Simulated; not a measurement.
# InSb: a line through an energy map

How does the energy of InSb (Imm2, No. 44; 2 atoms in the cell) vary with volume per atom, at stretch along c over the lengths across it = 0.942?

Program: an electronic-structure code. Level of theory: DFT PBE, scalar-relativistic, plane waves, PAW. These are calculated values, not measurements.

2 further runs of the same task are left out: 2 set aside as unsound or not needed. Runs told in other sessions of the task aren't counted.

## 1. The structure to begin with

It takes space group Imm2 (No. 44, orthorhombic). Conventional cell: a = 5.582 Å, b = 6.123 Å, c = 3.304 Å, α = 90.00°, β = 90.00°, γ = 90.00°. In (site symmetry mm2) is surrounded by 6 Sb at 3.06 to 3.25 Å and 2 In at 3.30 Å. Around Sb (site symmetry mm2) lie 6 In at 3.06 to 3.25 Å and 2 Sb at 3.30 Å.

Structure file:

```cif
data_structure
_symmetry_space_group_name_H-M 'Imm2'
_symmetry_Int_Tables_number 44
_cell_length_a 5.5821
_cell_length_b 6.1235
_cell_length_c 3.3043
_cell_angle_alpha 90.000
_cell_angle_beta 90.000
_cell_angle_gamma 90.000
_cell_volume 112.95
loop_
_atom_site_label
_atom_site_type_symbol
_atom_site_symmetry_multiplicity
_atom_site_Wyckoff_symbol
_atom_site_fract_x
_atom_site_fract_y
_atom_site_fract_z
_atom_site_occupancy
In1 In 2 b 0.00000 0.50000 0.12306 1
Sb1 Sb 2 a 0.00000 0.00000 0.12611 1
```

It goes back to an entry of the Materials Project, which need not be the stable form.

This cell was relaxed beforehand with the same method: volume 28.24 Å³/atom, gap on the mesh none (metal).

## 2. Plan of the line

The energy is mapped over volume and the cell's shape.

The axes are (1) volume per atom: 5 values from 24.85 to 31.63 Å³; (2) stretch along c over the lengths across it, relative to the relaxed cell: 5 values from 0.886 to 1.128.

Nothing else is relaxed (fractional coordinates fixed). Energies count from the relaxed crystal. Points are written as (first, second).

## 3. Point (24.85 Å³, 0.942)

input.yaml reads:

```yaml
crystal:
  lattice:
    - [-2.7289390546, 2.9935794188, 1.5208777256]
    - [2.7289390546, -2.9935794188, 1.5208777256]
    - [2.7289390546, 2.9935794188, -1.5208777256]
  atoms:
    - { symbol: In, position: [0.6230638026, 0.1230638026, 0.5] }
    - { symbol: Sb, position: [0.1261101974, 0.1261101974, 0.0] }
basis:
  ecutwfc: 420
kpoints:
  mp_grid: { grid: [18, 18, 18] }
hamiltonian:
  xc: pbe
  pseudopotentials: { kind: paw, paw: { folder: soft_1 } }
scf:
  occupations: { method: gaussian, width: 0.15 }
output:
  forces: true
  stress: true
  eigenvalues: true
```

Run with:

```bash
$ dft run input.yaml --threads 2 --pin off --max-ram 4096MiB --backend cpu --events-out ev --progress --plain --runs-dir out
```

Output, cut to the lines that bear on the results:

```text
Warning: RAYON_NUM_THREADS=2 ignored (pool sized by the plan → 2); use --threads N
[...]
Pseudopotentials: kind: paw
Pseudopotential: In, paw, valence charge 13, recommended cutoff 420 eV (normal), <dir>
Pseudopotential: Sb, paw, valence charge 15, recommended cutoff 420 eV (normal), <dir>
Functional definition: PBE
[...]
Crystal: 2 atoms, lattice volume = 49.698 Å³
Basis set: ecut = 420 eV, 979 PW (Γ), exchange–correlation on 60×60×60 points (8 copies of the dense FFT grid, shifted against one another)
Bands: 18, of which v1, the nominal top of the filled ones, is band 14 counted from 1 (13 counted from 0)
Symmetry: 4 space group operations
Space group: Imm2 (ITA 44), of the structure as read, at distance tolerance 3.7e-5 Å
k-points: 865 of 5832 (time reversal used)
[...]
SCF iter   1: F=—  HF=-12082.347225 eV  |F-HF|=—  |Δ(HF+E_count)|=         —  Δρ=1.82e-2  dr2=1.80e-1  ethr=3.10e-3  ⟨swp⟩=5.9  Hψ=80099  notcnv=0
[...]
SCF iter   7: F=-12082.306452 eV  HF=-12082.306452 eV  |F-HF|=9.46e-9  |Δ(HF+E_count)|=   1.38e-8  Δρ=7.78e-6  dr2=4.56e-8  ethr=3.57e-10  ⟨swp⟩=5.2  Hψ=78127  notcnv=0
[...]
SCF converged after 7 iterations
Free energy (F): -12082.306452 eV
[...]
E sigma→0 (E₀):  -12082.302183 eV
Entropy (-TS):   -0.008536 eV (-4.268 meV/atom)
Fermi energy:    12.109511 eV
[...]
--- Forces (eV/Å), atoms counted from 1 ---
  atom   1  In     0.00000000     0.00000000     0.00079670
  atom   2  Sb     0.00000000     0.00000000    -0.00079674
[...]
--- Stress (GPa, compression-positive) ---
        8.677949       0.000000       0.000000
        0.000000       4.914106       0.000000
        0.000000       0.000000      11.489565
  P = ⅓ Tr σ = 8.3605 GPa (83.605 kbar)
--- Band table (eV; the first three rows and the last of 865) ---
  k-point 0: bands = ["-17.1221", "-16.9882", "-16.9630", "-16.9587", "-16.9471", "-2.9864", "-2.6500", "-2.6382", "-2.5119", "-2.4715", "-0.1967", "8.8277", "9.2197", "9.9590", "15.0785", "17.4819", "17.5631", "20.0869"]
[...]
```

It took 62 s on 2 threads of Arm Neoverse N1, shared host; peak memory 0.96 GiB.

Energy on the map's scale: 88 meV/atom.

## 4. Point (26.54 Å³, 0.942)

input.yaml: that of step 3 with these lines changed.

```diff
@@ -2,5 +2,5 @@
   lattice:
-    - [-2.7289390546, 2.9935794188, 1.5208777256]
-    - [2.7289390546, -2.9935794188, 1.5208777256]
-    - [2.7289390546, 2.9935794188, -1.5208777256]
+    - [-2.7895931441, 3.0601154719, 1.5546811385]
+    - [2.7895931441, -3.0601154719, 1.5546811385]
+    - [2.7895931441, 3.0601154719, -1.5546811385]
   atoms:
```

Run with:

```bash
$ dft run input.yaml --threads 2 --pin off --max-ram 4096MiB --backend cpu --events-out ev --progress --plain --runs-dir out
```

Output, cut to the lines that bear on the results:

```text
Warning: RAYON_NUM_THREADS=2 ignored (pool sized by the plan → 2); use --threads N
[...]
Pseudopotentials: kind: paw
Pseudopotential: In, paw, valence charge 13, recommended cutoff 420 eV (normal), <dir>
Pseudopotential: Sb, paw, valence charge 15, recommended cutoff 420 eV (normal), <dir>
Functional definition: PBE
[...]
Crystal: 2 atoms, lattice volume = 53.086 Å³
Basis set: ecut = 420 eV, 1047 PW (Γ), exchange–correlation on 60×60×60 points (8 copies of the dense FFT grid, shifted against one another)
Bands: 18, of which v1, the nominal top of the filled ones, is band 14 counted from 1 (13 counted from 0)
Symmetry: 4 space group operations
Space group: Imm2 (ITA 44), of the structure as read, at distance tolerance 3.8e-5 Å
k-points: 865 of 5832 (time reversal used)
[...]
SCF iter   1: F=—  HF=-12082.475076 eV  |F-HF|=—  |Δ(HF+E_count)|=         —  Δρ=1.71e-2  dr2=1.87e-1  ethr=3.10e-3  ⟨swp⟩=5.8  Hψ=79239  notcnv=0
[...]
SCF iter   7: F=-12082.429047 eV  HF=-12082.429047 eV  |F-HF|=2.46e-8  |Δ(HF+E_count)|=   3.15e-8  Δρ=7.76e-6  dr2=6.57e-8  ethr=3.57e-10  ⟨swp⟩=7.3  Hψ=74071  notcnv=0
[...]
SCF converged after 7 iterations
Free energy (F): -12082.429047 eV
[...]
E sigma→0 (E₀):  -12082.424309 eV
Entropy (-TS):   -0.009476 eV (-4.738 meV/atom)
Fermi energy:    11.012607 eV
[...]
--- Forces (eV/Å), atoms counted from 1 ---
  atom   1  In     0.00000000     0.00000000     0.00037311
  atom   2  Sb     0.00000000     0.00000000    -0.00037307
[...]
--- Stress (GPa, compression-positive) ---
        3.736187       0.000000       0.000000
        0.000000       0.861189       0.000000
        0.000000       0.000000       5.973638
  P = ⅓ Tr σ = 3.5237 GPa (35.237 kbar)
--- Band table (eV; the first three rows and the last of 865) ---
  k-point 0: bands = ["-18.0926", "-17.9855", "-17.9548", "-17.9524", "-17.9494", "-3.9063", "-3.6132", "-3.6061", "-3.5062", "-3.4718", "-0.7611", "7.6150", "8.3833", "9.0752", "14.1271", "16.1008", "16.2273", "18.5841"]
[...]
```

Run time: 64 s. Hardware: 2 threads of Arm Neoverse N1, shared host; peak memory 1 GiB.

Energy on the map's scale: 27 meV/atom.

## 5. Point (28.24 Å³, 0.942)

input.yaml: that of step 4 with these lines changed.

```diff
@@ -2,5 +2,5 @@
   lattice:
-    - [-2.7895931441, 3.0601154719, 1.5546811385]
-    - [2.7895931441, -3.0601154719, 1.5546811385]
-    - [2.7895931441, 3.0601154719, -1.5546811385]
+    - [-2.8477221592, 3.1238815802, 1.5870772905]
+    - [2.8477221592, -3.1238815802, 1.5870772905]
+    - [2.8477221592, 3.1238815802, -1.5870772905]
   atoms:
```

Run with:

```bash
$ dft run input.yaml --threads 2 --pin off --max-ram 4096MiB --backend cpu --events-out ev --progress --plain --runs-dir out
```

Output, cut to the lines that bear on the results:

```text
Warning: RAYON_NUM_THREADS=2 ignored (pool sized by the plan → 2); use --threads N
[...]
Pseudopotentials: kind: paw
Pseudopotential: In, paw, valence charge 13, recommended cutoff 420 eV (normal), <dir>
Pseudopotential: Sb, paw, valence charge 15, recommended cutoff 420 eV (normal), <dir>
Functional definition: PBE
[...]
Crystal: 2 atoms, lattice volume = 56.474 Å³
Basis set: ecut = 420 eV, 1115 PW (Γ), exchange–correlation on 64×64×64 points (8 copies of the dense FFT grid, shifted against one another)
Bands: 18, of which v1, the nominal top of the filled ones, is band 14 counted from 1 (13 counted from 0)
Symmetry: 4 space group operations
Space group: Imm2 (ITA 44), of the structure as read, at distance tolerance 3.8e-5 Å
k-points: 865 of 5832 (time reversal used)
[...]
SCF iter   1: F=—  HF=-12082.515950 eV  |F-HF|=—  |Δ(HF+E_count)|=         —  Δρ=1.63e-2  dr2=1.93e-1  ethr=3.10e-3  ⟨swp⟩=5.8  Hψ=78814  notcnv=0
[...]
SCF iter   7: F=-12082.465670 eV  HF=-12082.465670 eV  |F-HF|=2.31e-8  |Δ(HF+E_count)|=   1.55e-7  Δρ=7.79e-6  dr2=7.26e-8  ethr=3.57e-10  ⟨swp⟩=7.2  Hψ=78082  notcnv=0
[...]
SCF converged after 7 iterations
Free energy (F): -12082.465670 eV
[...]
E sigma→0 (E₀):  -12082.460552 eV
Entropy (-TS):   -0.010235 eV (-5.118 meV/atom)
Fermi energy:    10.047307 eV
[...]
--- Forces (eV/Å), atoms counted from 1 ---
  atom   1  In    -0.00000000     0.00000000     0.00005926
  atom   2  Sb     0.00000000    -0.00000000    -0.00005937
[...]
--- Stress (GPa, compression-positive) ---
        0.275375       0.000000       0.000000
        0.000000      -1.921176      -0.000000
        0.000000      -0.000000       2.062910
  P = ⅓ Tr σ = 0.1390 GPa (1.390 kbar)
--- Band table (eV; the first three rows and the last of 865) ---
  k-point 0: bands = ["-18.9566", "-18.8699", "-18.8381", "-18.8356", "-18.8346", "-4.7331", "-4.4750", "-4.4708", "-4.3927", "-4.3633", "-1.2651", "6.5513", "7.6475", "8.2958", "13.2922", "14.8082", "15.1096", "17.2485"]
[...]
```

Run time: 68 s. Hardware: 2 threads of Arm Neoverse N1, shared host; peak memory 1.1 GiB.

Energy on the map's scale: 9 meV/atom.

## 6. Changing settings: mixing.algorithm msr1, mixing.beta 0.9, mixing.ndim 4, eigensolver.kind davidson, accuracy low

input.yaml: that of step 5 with these lines changed.

```diff
@@ -17,5 +17,8 @@
   occupations: { method: gaussian, width: 0.15 }
+  mixing: { algorithm: msr1, beta: 0.9, ndim: 4 }
+  eigensolver: { kind: davidson }
 output:
   forces: true
+  eigenvalues: true
   stress: true
-  eigenvalues: true
+accuracy: low
```

Run with:

```bash
$ dft run input.yaml --threads 2 --pin off --max-ram 4096MiB --backend cpu --events-out ev --progress --plain --runs-dir out
```

Output, cut to the lines that bear on the results:

```text
Warning: RAYON_NUM_THREADS=2 ignored (pool sized by the plan → 2); use --threads N
[...]
Pseudopotentials: kind: paw
Pseudopotential: In, paw, valence charge 13, recommended cutoff 420 eV (normal), <dir>
Pseudopotential: Sb, paw, valence charge 15, recommended cutoff 420 eV (normal), <dir>
Functional definition: PBE
[...]
Crystal: 2 atoms, lattice volume = 56.474 Å³
Basis set: ecut = 420 eV, 1115 PW (Γ), exchange–correlation on 64×64×64 points (8 copies of the dense FFT grid, shifted against one another)
Bands: 18, of which v1, the nominal top of the filled ones, is band 14 counted from 1 (13 counted from 0)
Symmetry: 4 space group operations
Space group: Imm2 (ITA 44), of the structure as read, at distance tolerance 3.8e-5 Å
k-points: 865 of 5832 (time reversal used)
[...]
SCF iter   1: F=—  HF=-12082.513868 eV  |F-HF|=—  |Δ(HF+E_count)|=         —  Δρ=1.63e-2  dr2=1.95e-1  ethr=7.36e-4  ⟨swp⟩=6.2  Hψ=91464  notcnv=0
[...]
the search or the solves at the SCF's close seem to have found levels that the self-consistency loop had missed (the run counts 2). By its estimate they hold under 1e-12 electrons; where the run keeps them, the occupations were computed again with them
[...]
SCF converged after 8 iterations
Free energy (F): -12082.465670 eV
[...]
E sigma→0 (E₀):  -12082.460552 eV
Entropy (-TS):   -0.010235 eV (-5.118 meV/atom)
Fermi energy:    10.047348 eV
[...]
--- Forces (eV/Å), atoms counted from 1 ---
  atom   1  In    -0.00000000     0.00000000     0.00005947
  atom   2  Sb     0.00000000    -0.00000000    -0.00005936
[...]
--- Stress (GPa, compression-positive) ---
        0.275275       0.000000       0.000000
        0.000000      -1.921290      -0.000000
        0.000000      -0.000000       2.063138
  P = ⅓ Tr σ = 0.1390 GPa (1.390 kbar)
--- Band table (eV; the first three rows and the last of 865) ---
  k-point 0: bands = ["-18.9565", "-18.8697", "-18.8380", "-18.8355", "-18.8345", "-4.7327", "-4.4747", "-4.4705", "-4.3923", "-4.3629", "-1.2651", "6.5514", "7.6476", "8.2958", "13.2922", "14.8082", "15.1097", "17.2486"]
[...]
```

Wall time 1.9 min (2 threads of Arm Neoverse N1, shared host); peak memory 0.71 GiB.

| run | ending | energy change | pressure (GPa) | gap (eV) | force (eV/Å) | cycles | time |
| --- | --- | --- | --- | --- | --- | --- | --- |
| step 5 | converged | 0 | 0.1 | 0.00 | 0.00 | 7 | 68 s |
| variant | converged | 0.0 meV/atom | 0.1 | 0.00 | 0.00 | 8 | 1.9 min |

Same state: the changed mixing and solver leaves the energy within 0.5 meV/atom. Cost: 8 SCF cycles against 7, 1.9 min against 68 s.

(Continued in part 2 of 2.)
